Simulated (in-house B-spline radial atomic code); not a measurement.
# Sr²⁺: starting-point dependence of G0W0 and RPA

G0W0 and RPA are one-shot methods. How much does the choice of start matter for Sr²⁺?

Method: RPA, second order, AC-SOSEX and G0W0 (contour deformation) on a scalar-relativistic mean field, all electrons; no spin-orbit coupling, Breit or QED terms, no two-electron picture change. Code: an in-house B-spline radial atomic code, version 1.

### 1 The system

| Property | Result |
| --- | --- |
| element | strontium (Z = 38) |
| charge | +2 |
| electrons | 36 |
| configuration | [Ar] 3d10 4s2 4p6 |
| Hamiltonian | scalar-relativistic (spin-free one-electron X2C), finite nucleus |
| starts | Hartree-Fock, LDA (VWN5), PBE, PBE0, r2SCAN, HSE06, B3LYP, SCAN, TPSS, BHandHLYP, CAM-B3LYP, LC-ωPBE, ωB97X, PBEsol, BLYP, r2SCAN0, exchange-only LDA |

The outer shells:

Sr2+
```
[Ar] core
3d [↑↓][↑↓][↑↓][↑↓][↑↓]
4s [↑↓]
4p [↑↓][↑↓][↑↓]
```

### 2 Run with the Hartree-Fock start

The run's settings:

```ini
Z = 38
electrons = 36.0
configuration = [Ar] 3d10 4s2 4p6
hamiltonian = x2c
method = hf
lmax = 9
rms_radius = 4.224
spin_polarised = False
box_radius = 17.55
intervals = 69
```

On the command line:

```sh
> python run_gw.py task.json out
```

The settings of every run stand in task.json; they run in order.

After this run come: Run with the LDA (VWN5) start; Run with the PBE start; Run with the PBE0 start; Run with the r2SCAN start; Run with the HSE06 start; Run with the B3LYP start; Run with the SCAN start; Run with the TPSS start; Run with the BHandHLYP start; Run with the CAM-B3LYP start; Run with the LC-ωPBE start; Run with the ωB97X start; Run with the PBEsol start; Run with the BLYP start; Run with the r2SCAN0 start; Run with the exchange-only LDA start.

Q: Predict the outcome of this session. Wanted: highest level, mean field; highest level, G0W0; RPA correlation energy; RPA+SOSEX.

As calculated:

| quantity | value |
| --- | --- |
| highest level, mean field (range over the runs) | -43.05 to -35.10 eV |
| highest level, G0W0 (range over the runs) | -43.69 to -43.22 eV |
| RPA correlation energy | -2.698 to -2.464 hartree |
| RPA+SOSEX | -1.8809 to -1.7169 hartree |
| measured ionisation energy (4p shell) | 42.884 eV (NIST Atomic Spectra Database, ionization energies) |
| G0W0 removal energy less that value | +0.334 to +0.808 eV |

In words: G0W0 turns a spread of 7.95 eV among the starts into one of 0.47 eV, 6.0 % of it. On the semilocal starts the correction is downwards, 6.1 to 8.2 eV, since their self-interaction lifts occupied levels. The RPA energy is largest in size on LDA (VWN5) and smallest on Hartree-Fock, 8.7 % apart; over the runs it loosely follows the gap of the start, as smaller excitation energies give more correlation. The measured ionisation energy is 42.884 eV; G0W0 misses it by +0.33 eV at best (on PBEsol) and +0.81 eV at worst (on Hartree-Fock). Without spin-orbit coupling the level is the average over j, while the tabulated threshold takes the electron from j = 3/2, which is bound less; that pushes the computed values up by a part of the shell's splitting. Read as a removal energy, the bare PBE level is off by -6.38 eV (-15 %) and the nearest bare level, Hartree-Fock's, by +0.167 eV. Times range from 1.2 s (r2SCAN) to 2.4 s (ωB97X), a factor of 2.0; their misses are +0.61 eV (ωB97X) and +0.39 eV (r2SCAN).

**Sources of the measured values.**

From NIST Atomic Spectra Database, ionization energies: ionisation energy of Sr²⁺ 42.8835 eV.

Time and hardware: 17 timed runs behind this took 1.2 to 2.4 s of wall time each (median 1.5 s), on one thread (processor not recorded).
